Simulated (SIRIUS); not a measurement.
# BIr (P1) in SIRIUS: a series of runs

Runs on BIr. Level: PBE. Tasks: single point.

All numbers are computed with SIRIUS 7.10.0; they aren't measurements. Logs are shortened: lines on timing, memory, paths and dates and some standing lists are left out, and cuts for length are marked. The log counts tension as positive stress, the text compression.

## (1) The crystal as given

The typed cell holds 2 atoms: a = 3.047 Å, b = 2.996 Å, c = 2.723 Å, α = 88.45°, β = 91.06°, γ = 119.35°.

The cell comes from a database or a generator and needn't be the stable form of this composition.

## (2) Single point, PBE

File sirius.json:

```json
{
  "control": {
    "processing_unit": "cpu",
    "verbosity": 2,
    "num_bands_to_print": 17,
    "print_forces": true,
    "print_stress": true
  },
  "parameters": {
    "electronic_structure_method": "pseudopotential",
    "xc_functionals": ["XC_GGA_X_PBE", "XC_GGA_C_PBE"],
    "gk_cutoff": 8.8,
    "pw_cutoff": 17.6,
    "ngridk": [5, 5, 5],
    "shiftk": [0, 0, 0],
    "smearing": "fermi_dirac",
    "smearing_width": 0.0018374661,
    "num_bands": 17,
    "num_mag_dims": 0,
    "num_dft_iter": 100,
    "energy_tol": 1e-08,
    "density_tol": 1e-06
  },
  "iterative_solver": {
    "type": "davidson",
    "min_tolerance": 1e-09,
    "tolerance_scale": [0.1, 0.25]
  },
  "mixer": {
    "type": "anderson",
    "beta": 0.7,
    "max_history": 8
  },
  "settings": {
    "tol_ne": 1e-10,
    "pseudo_grid_cutoff": 6.5
  },
  "unit_cell": {
    "lattice_vectors": [
      [5.757664969738, 0.060960712849, -0.053946540803],
      [-2.826038951012, 4.904497938547, 0.077624128843],
      [-0.047932563, 0.051966447975, 5.14467555274]
    ],
    "atom_coordinate_units": "lattice",
    "atom_types": ["B", "Ir"],
    "atom_files": {
      "B": "B.json",
      "Ir": "Ir.json"
    },
    "atoms": {
      "B": [
        [0.33602137, 0.66873391, 0.50167939]
      ],
      "Ir": [
        [0.99731196, 0.99793276, 0.99832061]
      ]
    }
  }
}
```

Potentials or basis: SPMS 1.0 PBE (norm-conserving).

On the command line:

```sh
upf_to_json 05_B_3_1.5_1.7_pbe_n_v1.0.upf
upf_to_json 77_Ir_17_2.5_2.6_pbe_n_v1.0.upf
OMP_NUM_THREADS=1 sirius.scf --input=sirius.json --output=out.json --task=0
```

The program printed:

```text
[info] SIRIUS version : 7.10.0
[info] number of MPI ranks           : 1
[info] MPI grid                      : 1 1
[info] maximum number of OMP threads : 1
[fft] FFT context for density and potential
[fft] =====================================
[fft]   comm size                             : 1
[fft]   plane wave cutoff                     : 17.6
[fft]   grid size                             : 36 36 32   total : 41472
[fft]   grid limits                           : -17 18   -17 18   -15 16
[fft]   number of G-vectors within the cutoff : 6738
[fft]   local number of G-vectors             : 6738
[fft]   number of G-shells                    : 6738
[fft] FFT context for coarse grid
[fft] =====================================
[fft]   comm size                             : 1
[fft]   plane wave cutoff                     : 17.6
[fft]   grid size                             : 36 36 32   total : 41472
[fft]   grid limits                           : -17 18   -17 18   -15 16
[fft]   number of G-vectors within the cutoff : 6738
[fft]   local number of G-vectors             : 6738
[fft]   number of G-shells                    : 6738
[unit cell] lattice vectors
[unit cell]   a1 :       5.7576649697      0.0609607128     -0.0539465408
[unit cell]   a2 :      -2.8260389510      4.9044979385      0.0776241288
[unit cell]   a3 :      -0.0479325630      0.0519664480      5.1446755527
[unit cell] reciprocal lattice vectors
[unit cell]   b1 :       1.0846918531      0.6249542791      0.0037933211
[unit cell]   b2 :      -0.0136049238      1.2734729810     -0.0129901265
[unit cell]   b3 :       0.0115792421     -0.0126612667      1.2215344246
[unit cell] unit cell volume :       146.13579331 [a.u.^3]
[unit cell] 1/sqrt(omega)    :         0.08272213
[unit cell] MT volume        :         0.00000000 ( 0.00%)
[unit cell] IT volume        :       146.13579331 (100.00%)
[unit cell] number of atom types : 2
[unit cell] type id : 0 symbol :  B mt_radius :  15.250000 num_atoms : 1
[unit cell] type id : 1 symbol : Ir mt_radius :  13.110000 num_atoms : 1
[unit cell] total number of atoms : 2
[unit cell] number of symmetry classes : 2
[unit cell] number of PAW atoms : 0
[unit cell] atom id  type id  class id             position                      vector_field
[unit cell] ------------------------------------------------------------------------------------------
[unit cell]      0        0        0      0.33602   0.66873   0.50168      0.00000   0.00000   0.00000
[unit cell]      1        1        1      0.99731   0.99793   0.99832      0.00000   0.00000   0.00000
[unit cell] atom id         position (Cartesian, a.u.)
[unit cell] ---------------------------------------------
[unit cell]      0       0.020784    3.326359    2.614760
[unit cell]      1       2.874139    5.007035    5.159698
[unit cell] class id : 0 atom id : 0
[unit cell] class id : 1 atom id : 1
[unit cell] minimum bond length:     4.134946
[unit cell] total number of pseudo wave-functions: 14
[... 318 lines left out ...]
[find] SCF correction                 :       0.00000033
[find] Total energy                   :    -115.58095292 (Ha),    -231.16190584 (Ry)
[find] Free energy (E-TS)             :    -115.58118661 (Ha),    -231.16237323 (Ry)
[find] band gap (eV)                  :       0.00000000
[find] Efermi                         :       0.76280784
[find] iteration : 10, RMS : 1.964001242793e-08, energy difference : 1.826094830903e-11
[find] Hartree energy of density residual : 7.477815392924e-15
[find] bands are converged : true
[find] iterative solver converged : true
[find] converged after 11 SCF iterations!
[find] Charges and magnetic moments
[find] --------------------------------------------------------------------------------
[find] total charge          : 20.000000
[find] Energy
[find] --------------------------------------------------------------------------------
[find] valence_eval_sum               :      -4.89519054
[find] <rho|V^{XC}>                   :     -16.70525510
[find] <rho|E^{XC}>                   :     -21.38126503
[find] <mag|B^{XC}>                   :       0.00000000
[find] <rho|V^{H}>                    :      36.79666774
[find] one-electron contribution      :     -24.98660318 (Ha),     -49.97320636 (Ry)
[find] hartree contribution           :      18.39833387
[find] xc contribution                :     -21.38126503
[find] ewald contribution             :     -87.61141891
[find] PAW contribution               :       0.00000000
[find] smearing (-TS)                 :      -0.00023369
[find] SCF correction                 :       0.00000033
[find] Total energy                   :    -115.58095292 (Ha),    -231.16190584 (Ry)
[find] Free energy (E-TS)             :    -115.58118661 (Ha),    -231.16237323 (Ry)
[find] band gap (eV)                  :       0.00000000
[find] Efermi                         :       0.76280784
[ground_state] === stress tensor components [kbar] ===
[ground_state] === stress_kin ===
[ground_state] -43887.731198  -24.925773   -3.499467
[ground_state]   -24.925773-43883.947811    3.963698
[ground_state]    -3.499467    3.963698-42765.399288
[ground_state] === stress_har ===
[ground_state] -11067.661406  286.412213   78.162356
[ground_state]   286.412213-11294.185161  -86.485639
[ground_state]    78.162356  -86.485639-14678.880243
[ground_state] === stress_ewald ===
[ground_state] 61985.403070  469.590779  -30.438193
[ground_state]   469.59077961711.296763   25.603606
[ground_state]   -30.438193   25.60360652688.328091
[ground_state] === stress_vloc ===
[ground_state] -42232.180078 -735.634441  -69.752627
[ground_state]  -735.634441-41732.443553   84.237005
[ground_state]   -69.752627   84.237005-30099.646867
[ground_state] === stress_xc ===
[ground_state] -9108.722651   -0.251118   -0.901716
[ground_state]    -0.251118-9108.087400    0.946875
[ground_state]    -0.901716    0.946875-9117.591755
[ground_state] === stress_core ===
[ground_state] 19436.088176    0.658069   -0.405406
[ground_state]     0.65806919435.730305    0.461541
[ground_state]    -0.405406    0.46154119423.634149
[ground_state] === stress_nonloc ===
[ground_state] 24857.870185   12.934129    5.380969
[ground_state]    12.93412924847.632254   -5.662972
[ground_state]     5.380969   -5.66297224581.769070
[ground_state] === stress_us_nl ===
[ground_state] 24857.870185   12.934129    5.380969
[ground_state]    12.93412924847.632254   -5.662972
[ground_state]     5.380969   -5.66297224581.769070
[ground_state] === stress_total ===
[ground_state]   -16.933903    8.783859  -21.454085
[ground_state]     8.783859  -24.004603   23.064115
[ground_state]   -21.454085   23.064115   32.213158
[ground_state] ==== total Forces in Ha/bohr =====
[ground_state] atom:    0, force:      -0.0007798     -0.0017411     -0.0007661
[ground_state] atom:    1, force:       0.0007798      0.0017416      0.0007660
[ground_state] ==== ultrasoft contribution from Qij =====
[ground_state] atom:    0, force:       0.0000000      0.0000000      0.0000000
[ground_state] atom:    1, force:       0.0000000      0.0000000      0.0000000
[ground_state] ==== non-local contribution from Beta-projector =====
[ground_state] atom:    0, force:       0.0026725     -0.0020169     -0.0041397
[ground_state] atom:    1, force:       0.0037673      0.0019496      0.0001151
[ground_state] ==== contribution from local potential =====
[ground_state] atom:    0, force:      -0.0777197     -0.0221142      0.0330357
[ground_state] atom:    1, force:       0.0713213      0.0219093     -0.0294348
[ground_state] ==== contribution from core density =====
[ground_state] atom:    0, force:      -0.0001782      0.0000270      0.0001658
[ground_state] atom:    1, force:       0.0001366      0.0002453      0.0002580
[ground_state] ==== Ewald forces from ions =====
[ground_state] atom:    0, force:       0.0744456      0.0223629     -0.0298279
[ground_state] atom:    1, force:      -0.0744456     -0.0223629      0.0298279
[~DFT_ground_state] local op. applied: 26719
[~DFT_ground_state] evp. work count: 6269.04
[~DFT_ground_state] number of iterative solver steps: 1902
```

It took 32 s on 1 thread of Arm Neoverse V2, shared host; peak memory 0.36 GiB.

Results:

```yaml
Free_energy: -3145.1243 eV
Pressure: 0.3 GPa
Largest_force: 0.106 eV/Å
Band_gap_on_the_k_mesh: none (metal or under the smearing width)
```

Forces on the atoms (eV/Å):
```
B   -0.040 -0.090 -0.039
Ir   0.040  0.090  0.039
```

Caveat: the k mesh is coarse (spacing up to 0.48 Å⁻¹), so the values aren't converged. Spin-orbit coupling is left out, which matters for the levels of Ir.

## (3) Single point, PBE

Edit sirius.json of step 2 so:

```diff
@@ -4,3 +4,3 @@
     "verbosity": 2,
-    "num_bands_to_print": 17,
+    "num_bands_to_print": 16,
     "print_forces": true,
@@ -11,4 +11,4 @@
     "xc_functionals": ["XC_GGA_X_PBE", "XC_GGA_C_PBE"],
-    "gk_cutoff": 8.8,
-    "pw_cutoff": 17.6,
+    "gk_cutoff": 6.4,
+    "pw_cutoff": 20.0,
     "ngridk": [5, 5, 5],
@@ -17,3 +17,3 @@
     "smearing_width": 0.0018374661,
-    "num_bands": 17,
+    "num_bands": 16,
     "num_mag_dims": 0,
@@ -34,4 +34,3 @@
   "settings": {
-    "tol_ne": 1e-10,
-    "pseudo_grid_cutoff": 6.5
+    "tol_ne": 1e-10
   },
```

Potentials or basis: JTH 2.0 PBE (PAW).

On the command line:

```sh
upf_to_json B.GGA_PBE-JTH.UPF
upf_to_json Ir.GGA_PBE-JTH.UPF
OMP_NUM_THREADS=1 sirius.scf --input=sirius.json --output=out.json --task=0
```

Run time: 33 s. Hardware: 1 thread of Arm Neoverse V2, shared host; peak memory 0.28 GiB.

It converged, with:

| Item | Value |
| --- | --- |
| Free energy | -11315.6813 eV |
| Pressure | 0.6 GPa |
| Largest force | 0.105 eV/Å |
| Band gap on the k mesh | none (metal or under the smearing width) |

Forces in eV/Å, atoms in the order of the input:
```
B   -0.038 -0.089 -0.041
Ir   0.038  0.089  0.041
```

Stress tensor (GPa, compression positive):
```
 1.94 -0.87  2.21
-0.87  2.63 -2.37
 2.21 -2.37 -2.79
```

Caveat: the k mesh is coarse (spacing up to 0.48 Å⁻¹), so the values aren't converged.

## (4) Single point, PBE

Edit sirius.json of step 3 so:

```diff
@@ -4,3 +4,3 @@
     "verbosity": 2,
-    "num_bands_to_print": 16,
+    "num_bands_to_print": 17,
     "print_forces": true,
@@ -11,4 +11,4 @@
     "xc_functionals": ["XC_GGA_X_PBE", "XC_GGA_C_PBE"],
-    "gk_cutoff": 6.4,
-    "pw_cutoff": 20.0,
+    "gk_cutoff": 8.8,
+    "pw_cutoff": 17.6,
     "ngridk": [5, 5, 5],
@@ -17,3 +17,3 @@
     "smearing_width": 0.0018374661,
-    "num_bands": 16,
+    "num_bands": 17,
     "num_mag_dims": 0,
@@ -34,3 +34,4 @@
   "settings": {
-    "tol_ne": 1e-10
+    "tol_ne": 1e-10,
+    "pseudo_grid_cutoff": 6.5
   },
@@ -38,6 +39,7 @@
     "lattice_vectors": [
-      [5.757664969738, 0.060960712849, -0.053946540803],
-      [-2.826038951012, 4.904497938547, 0.077624128843],
-      [-0.047932563, 0.051966447975, 5.14467555274]
+      [0.999900070838, 0.010586691205, -0.009368580884],
+      [-0.490781690522, 0.851735532017, 0.013480529405],
+      [-0.008324168459, 0.009024709719, 0.893445776484]
     ],
+    "lattice_vectors_scale": 5.7582403859,
     "atom_coordinate_units": "lattice",
```

Potentials or basis: PseudoDojo 0.4 PBE stringent (scalar relativistic).

On the command line:

```sh
upf_to_json B.upf
upf_to_json Ir.upf
OMP_NUM_THREADS=1 sirius.scf --input=sirius.json --output=out.json --task=0
```

The program printed:

```text
[info] SIRIUS version : 7.10.0
[info] number of MPI ranks           : 1
[info] MPI grid                      : 1 1
[info] maximum number of OMP threads : 1
[fft] FFT context for density and potential
[fft] =====================================
[fft]   comm size                             : 1
[fft]   plane wave cutoff                     : 17.6
[fft]   grid size                             : 36 36 32   total : 41472
[fft]   grid limits                           : -17 18   -17 18   -15 16
[fft]   number of G-vectors within the cutoff : 6738
[fft]   local number of G-vectors             : 6738
[fft]   number of G-shells                    : 6738
[fft] FFT context for coarse grid
[fft] =====================================
[fft]   comm size                             : 1
[fft]   plane wave cutoff                     : 17.6
[fft]   grid size                             : 36 36 32   total : 41472
[fft]   grid limits                           : -17 18   -17 18   -15 16
[fft]   number of G-vectors within the cutoff : 6738
[fft]   local number of G-vectors             : 6738
[fft]   number of G-shells                    : 6738
[unit cell] lattice vectors
[unit cell]   a1 :       5.7576649698      0.0609607128     -0.0539465408
[unit cell]   a2 :      -2.8260389510      4.9044979386      0.0776241288
[unit cell]   a3 :      -0.0479325630      0.0519664480      5.1446755528
[unit cell] reciprocal lattice vectors
[unit cell]   b1 :       1.0846918531      0.6249542791      0.0037933211
[unit cell]   b2 :      -0.0136049238      1.2734729809     -0.0129901265
[unit cell]   b3 :       0.0115792421     -0.0126612667      1.2215344246
[unit cell] unit cell volume :       146.13579331 [a.u.^3]
[unit cell] 1/sqrt(omega)    :         0.08272213
[unit cell] MT volume        :         0.00000000 ( 0.00%)
[unit cell] IT volume        :       146.13579331 (100.00%)
[unit cell] number of atom types : 2
[unit cell] type id : 0 symbol :  B mt_radius :  15.330000 num_atoms : 1
[unit cell] type id : 1 symbol : Ir mt_radius :  13.090000 num_atoms : 1
[unit cell] total number of atoms : 2
[unit cell] number of symmetry classes : 2
[unit cell] number of PAW atoms : 0
[unit cell] atom id  type id  class id             position                      vector_field
[unit cell] ------------------------------------------------------------------------------------------
[... 343 lines left out ...]
[find] valence_eval_sum               :      -5.09185837
[find] <rho|V^{XC}>                   :     -17.04738241
[find] <rho|E^{XC}>                   :     -23.09122248
[find] <mag|B^{XC}>                   :       0.00000000
[find] <rho|V^{H}>                    :      38.73864824
[find] one-electron contribution      :     -26.78312420 (Ha),     -53.56624841 (Ry)
[find] hartree contribution           :      19.36932412
[find] xc contribution                :     -23.09122248
[find] ewald contribution             :     -87.61141891
[find] PAW contribution               :       0.00000000
[find] smearing (-TS)                 :      -0.00023332
[find] SCF correction                 :       0.00000083
[find] Total energy                   :    -118.11644064 (Ha),    -236.23288129 (Ry)
[find] Free energy (E-TS)             :    -118.11667396 (Ha),    -236.23334792 (Ry)
[find] band gap (eV)                  :       0.00000000
[find] Efermi                         :       0.75282758
[ground_state] === stress tensor components [kbar] ===
[ground_state] === stress_kin ===
[ground_state] -46180.581855  -26.626310   -0.358710
[ground_state]   -26.626310-46176.605436    0.527222
[ground_state]    -0.358710    0.527222-45030.624223
[ground_state] === stress_har ===
[ground_state] -11694.570019  289.970036   78.404789
[ground_state]   289.970036-11923.715330  -86.793074
[ground_state]    78.404789  -86.793074-15377.302417
[ground_state] === stress_ewald ===
[ground_state] 61985.403069  469.590779  -30.438193
[ground_state]   469.59077961711.296762   25.603606
[ground_state]   -30.438193   25.60360652688.328091
[ground_state] === stress_vloc ===
[ground_state]  2806.547359 -725.965391  -72.508536
[ground_state]  -725.965391 3300.641830   87.614684
[ground_state]   -72.508536   87.61468414776.068930
[ground_state] === stress_xc ===
[ground_state] -11811.978350   -0.314091   -0.853918
[ground_state]    -0.314091-11811.324600    0.897330
[ground_state]    -0.853918    0.897330-11818.569373
[ground_state] === stress_core ===
[ground_state] 22832.867983    0.678903   -0.754887
[ground_state]     0.67890322832.559326    0.845927
[ground_state]    -0.754887    0.84592722820.857956
[ground_state] === stress_nonloc ===
[ground_state] -17957.874751    1.509377    4.526933
[ground_state]     1.509377-17960.076976   -5.059599
[ground_state]     4.526933   -5.059599-18033.884246
[ground_state] === stress_us_nl ===
[ground_state] -17957.874751    1.509377    4.526933
[ground_state]     1.509377-17960.076976   -5.059599
[ground_state]     4.526933   -5.059599-18033.884246
[ground_state] === stress_total ===
[ground_state]   -20.186564    8.843303  -21.982522
[ground_state]     8.843303  -27.224425   23.636096
[ground_state]   -21.982522   23.636096   24.874719
[ground_state] ==== total Forces in Ha/bohr =====
[ground_state] atom:    0, force:      -0.0007492     -0.0017366     -0.0007999
[ground_state] atom:    1, force:       0.0007487      0.0017366      0.0008002
[ground_state] ==== ultrasoft contribution from Qij =====
[ground_state] atom:    0, force:       0.0000000      0.0000000      0.0000000
[ground_state] atom:    1, force:       0.0000000      0.0000000      0.0000000
[ground_state] ==== non-local contribution from Beta-projector =====
[ground_state] atom:    0, force:       0.0015197     -0.0018409     -0.0030569
[ground_state] atom:    1, force:      -0.0023352     -0.0015150      0.0003552
[ground_state] ==== contribution from local potential =====
[ground_state] atom:    0, force:      -0.0765331     -0.0222864      0.0319165
[ground_state] atom:    1, force:       0.0773680      0.0253328     -0.0296701
[ground_state] ==== contribution from core density =====
[ground_state] atom:    0, force:      -0.0001814      0.0000278      0.0001684
[ground_state] atom:    1, force:       0.0001612      0.0002816      0.0002873
[ground_state] ==== Ewald forces from ions =====
[ground_state] atom:    0, force:       0.0744456      0.0223629     -0.0298279
[ground_state] atom:    1, force:      -0.0744456     -0.0223629      0.0298279
[~DFT_ground_state] local op. applied: 27620
[~DFT_ground_state] evp. work count: 6645.7
[~DFT_ground_state] number of iterative solver steps: 2060
```

It took 33 s on 1 thread of Arm Neoverse V2, shared host; peak memory 0.36 GiB.

Results:

```yaml
Free_energy: -3214.1184 eV
Pressure: 0.8 GPa
Largest_force: 0.106 eV/Å
Band_gap_on_the_k_mesh: none (metal or under the smearing width)
```

Forces in eV/Å, atoms in the order of the input:
```
B   -0.039 -0.089 -0.041
Ir   0.038  0.089  0.041
```

Stress tensor (GPa, compression positive):
```
 2.02 -0.88  2.20
-0.88  2.72 -2.36
 2.20 -2.36 -2.49
```

Caveat: the k mesh is coarse (spacing up to 0.48 Å⁻¹), so the values aren't converged.

## (5) Overview

```csv
potentials or basis,cutoff (eV),radial cutoff for the potentials' integrals,gap on the mesh (eV),pressure (GPa),largest force (eV/Å)
SPMS 1.0 PBE (norm-conserving),1054,6.5 bohr,none,0.3,0.11
JTH 2.0 PBE (PAW),557,-,none,0.6,0.10
PseudoDojo 0.4 PBE stringent (scalar relativistic),1054,6.5 bohr,none,0.8,0.11
```

Alike in all rows: task single point; level PBE; no spin polarisation; cell as given; k mesh 5 × 5 × 5; smearing fermi-dirac 0.05 eV; the mesh is coarse, so values aren't converged.

Caveats: all runs use coarse meshes.

Total energies depend on the potentials used, so only differences within one code and one set of settings carry meaning.
